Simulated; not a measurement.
# BGePH (doublet): one geometry, many settings at a displaced geometry (v2), part 2 of 2

Gaussian basis; the settings change from run to run.

## (8) HF/6-31G

Input file in.yaml:

```yaml
crystal:
  periodic: [false, false, false]
  atoms:
    - {symbol: B, position_ang: [0.127479, -1.245098, -0.814317]}
    - {symbol: Ge, position_ang: [-0.037396, 0.043428, 0.789018]}
    - {symbol: P, position_ang: [0.039225, 0.283301, -1.594970]}
    - {symbol: H, position_ang: [0.122333, 1.519163, 0.884517]}
basis:
  gaussian: {orbitals: 6-31G, point_charges: [{charge: 1.00, position_ang: [5.108, -0.569, -0.086]}]}
magnetization: {spin_polarized: true, initial_magnetization: 1}
hamiltonian: {xc: hf}
output: {orbitals: {seedname: orbitals}}
```

Run with:

```console
$ dft run in.yaml --threads 1 --pin off --events-out ev --progress --plain --max-ram 2393MiB
```

Standard output:

```text
Functional definition: HF
  name "HF"
  cite "Fock, Z. Phys. 61, 126 (1930) doi:10.1007/BF01340294"
  parent pbe
  exchange = exact_x
  correlation = 0
548 factors; integrals over basis functions are off by at most 4.9e-4 eV
mean field evaluation 1: about -66416.8503 eV, gradient 9.7e0 eV
mean field evaluation 2: about -66416.9446 eV, gradient 9.8e0 eV
mean field evaluation 4: about -66418.2890 eV, gradient 2.8e0 eV
mean field evaluation 8: about -66418.5758 eV, gradient 6.9e-1 eV
mean field evaluation 16: about -66418.6616 eV, gradient 5.6e-3 eV
mean field evaluation 32: about -66418.6377 eV, gradient 2.6e-1 eV
mean field evaluation 64: about -66416.0862 eV, gradient 5.5e0 eV
mean field evaluation 96: about -66417.8983 eV, gradient 3.6e0 eV
mean field -66418.66164871 eV, -2440.8407954043 hartree, gradient 2.5e-5 eV, S^2 1.056258; 0 other end points of the search recorded, 0 dependent functions left out
reference -66418.66164871 eV, -2440.8407954043 hartree; 27, 26 occupied and 26, 27 virtual orbitals, 548 factors
Total energy: -66418.66164871 eV, -2440.8407954043 hartree
```

Wall time 8 s (1 thread of Intel Xeon at 2.50GHz, shared host).

From the report: ⟨S²⟩ of the determinant 1.056 (pure doublet: 0.75).

## (9) NEVPT4(SD)(5,7)/STO-3G

Input file in.yaml:

```yaml
crystal:
  periodic: [false, false, false]
  atoms:
    - {symbol: B, position_ang: [0.127479, -1.245098, -0.814317]}
    - {symbol: Ge, position_ang: [-0.037396, 0.043428, 0.789018]}
    - {symbol: P, position_ang: [0.039225, 0.283301, -1.594970]}
    - {symbol: H, position_ang: [0.122333, 1.519163, 0.884517]}
basis:
  gaussian: {orbitals: STO-3G}
magnetization: {spin_polarized: false, initial_magnetization: 1}
correlation: {method: fic_nevpt4_sd, electrons: all, active_space: {window: {electrons: 5, orbitals: 7}}}
scf: {lower_state_search: full}
```

Launched as before.

Standard output:

```text
Functional definition: HF
  name "HF"
  cite "Fock, Z. Phys. 61, 126 (1930) doi:10.1007/BF01340294"
  parent pbe
  exchange = exact_x
  correlation = 0
352 factors; integrals over basis functions are off by at most 4.7e-5 eV
mean field evaluation 1: about -65671.7955 eV, gradient 9.5e0 eV
mean field evaluation 2: about -65671.8191 eV, gradient 9.5e0 eV
mean field evaluation 4: about -65673.0493 eV, gradient 3.3e0 eV
mean field evaluation 8: about -65673.2509 eV, gradient 9.4e-2 eV
mean field evaluation 16: about -65671.9713 eV, gradient 7.2e0 eV
mean field evaluation 32: about -65603.5887 eV, gradient 1.2e2 eV
mean field evaluation 64: about -65673.2139 eV, gradient 9.5e-1 eV
mean field evaluation 96: about -65673.1555 eV, gradient 1.5e0 eV
mean field evaluation 128: about -65672.9594 eV, gradient 3.9e0 eV
mean field -65673.25045365 eV, -2413.4474392437 hartree, gradient 7.3e-6 eV, S^2 0.750000; 9 other end points of the search recorded, 0 dependent functions left out
reference -65673.25045365 eV, -2413.4474392437 hartree; 27, 26 occupied and 6, 7 virtual orbitals, 352 factors
state -65675.35794223 eV, -2413.5248880206 hartree
state -65675.35794223 eV, -2413.5248880206 hartree; corrected -65677.89384513 eV, -2413.6180807332 hartree
Total energy: -65677.89384513 eV, -2413.6180807332 hartree
```

Run time: 13 s. Hardware: 1 thread of Intel Xeon at 2.50GHz, shared host.

From the report: 735 determinants; active occupations 1.92, 1.87, 1.00, 0.09, 0.07, 0.04, 0.01.

## (10) MRCISD+Q(3,3)/STO-3G

Edit in.yaml of step 9 so:

```diff
@@ -10,3 +10,2 @@
 magnetization: {spin_polarized: false, initial_magnetization: 1}
-correlation: {method: fic_nevpt4_sd, electrons: all, active_space: {window: {electrons: 5, orbitals: 7}}}
-scf: {lower_state_search: full}
+correlation: {method: fic_mrcisd_q, electrons: all, active_space: {window: {electrons: 3, orbitals: 3}}}
```

Launched as before.

Standard output:

```text
Functional definition: HF
  name "HF"
  cite "Fock, Z. Phys. 61, 126 (1930) doi:10.1007/BF01340294"
  parent pbe
  exchange = exact_x
  correlation = 0
352 factors; integrals over basis functions are off by at most 4.7e-5 eV
mean field evaluation 1: about -65671.7955 eV, gradient 9.5e0 eV
mean field evaluation 2: about -65671.8191 eV, gradient 9.5e0 eV
mean field evaluation 4: about -65673.0493 eV, gradient 3.3e0 eV
mean field evaluation 8: about -65673.2509 eV, gradient 9.4e-2 eV
mean field evaluation 16: about -65671.9713 eV, gradient 7.2e0 eV
mean field -65673.25045365 eV, -2413.4474392437 hartree, gradient 7.3e-6 eV, S^2 0.750000; 3 other end points of the search recorded, 0 dependent functions left out
reference -65673.25045365 eV, -2413.4474392437 hartree; 27, 26 occupied and 6, 7 virtual orbitals, 352 factors
state -65674.02849452 eV, -2413.4760317184 hartree
contracted CI cycle   1: correlation 0.00000000 eV, 0.0000000000 hartree, residual 1.18e1 eV
contracted CI cycle   2: correlation -3.15862257 eV, -0.1160772385 hartree, residual 2.79e0 eV
contracted CI cycle   3: correlation -3.40329052 eV, -0.1250686197 hartree, residual 1.05e0 eV
contracted CI cycle   4: correlation -3.43777086 eV, -0.1263357490 hartree, residual 4.81e-1 eV
contracted CI cycle   5: correlation -3.44500759 eV, -0.1266016938 hartree, residual 2.46e-1 eV
contracted CI cycle   6: correlation -3.44633324 eV, -0.1266504105 hartree, residual 1.15e-1 eV
contracted CI cycle   7: correlation -3.44661319 eV, -0.1266606986 hartree, residual 4.79e-2 eV
contracted CI cycle   8: correlation -3.44666919 eV, -0.1266627564 hartree, residual 2.16e-2 eV
contracted CI cycle   9: correlation -3.44667883 eV, -0.1266631107 hartree, residual 1.04e-2 eV
contracted CI cycle  10: correlation -3.44668124 eV, -0.1266631992 hartree, residual 4.88e-3 eV
contracted CI cycle  11: correlation -3.44668184 eV, -0.1266632214 hartree, residual 2.12e-3 eV
state -65674.02849452 eV, -2413.4760317184 hartree; corrected -65677.92771123 eV, -2413.6193252893 hartree
Total energy: -65677.92771123 eV, -2413.6193252893 hartree
```

Wall time 5.5 s (1 thread of Intel Xeon at 2.50GHz, shared host).

From the report: 9 determinants; active occupations 1.88, 1.00, 0.12.

## (11) All runs side by side

Where basis and cores are those of an earlier UCCSDT(Q)/cc-pVDZ run (-66437.6958 eV), and the state is the same kind, the miss against it is given.

| level | correlated | functions | energy (eV) | from UCCSDT(Q) (meV) | time |
| --- | --- | --- | --- | --- | --- |
| HF/cc-pVDZ |  | 64 | -66429.0361 | 8659.6 | 6 s |
| CCSD on UHF/cc-pVDZ | valence | 64 | -66437.6397 |  | 48 s |
| CISD/cc-pVDZ | outside noble gas | 64 | -66436.1475 | 1548.2 | 17 s |
| CCSDT(Q)/B on UHF/STO-3G | outside noble gas | 33 | -65677.8907 |  | 19 s |
| BCCD(T) on ROHF/cc-pVDZ | outside noble gas | 64 | -66437.6104 | 85.4 | 95 s |
| BCCD(T)/cc-pVDZ (on r2SCAN orbitals) | outside noble gas | 64 | -66437.3473 | 348.4 | 28 s |
| HF/6-31G (beside a point charge) |  | 53 | -66418.6616 |  | 8 s |
| NEVPT4(SD)(5,7)/STO-3G | all | 33 | -65677.8938 |  | 13 s |
| MRCISD+Q(3,3)/STO-3G | all | 33 | -65677.9277 |  | 5.5 s |

## (12) Results

The summary covers parts 1 to 2.

| quantity | value |
| --- | --- |
| runs | 9 |
| quickest | MRCISD+Q(3,3)/STO-3G, 5.5 s |
| slowest | BCCD(T) on ROHF/cc-pVDZ, 95 s |

In words: Total energies in different bases, with other cores or another treatment of relativity can't be set against each other. BCCD(T) on ROHF/cc-pVDZ took 17 times as long as MRCISD+Q(3,3)/STO-3G; the jobs differ in more than the method. Among the correlated runs with a miss given, it spans +85 to +1548 meV. Hartree-Fock, CASSCF and CASCI lack dynamic correlation by design. Cores frozen from Kohn-Sham orbitals shift the total energy.
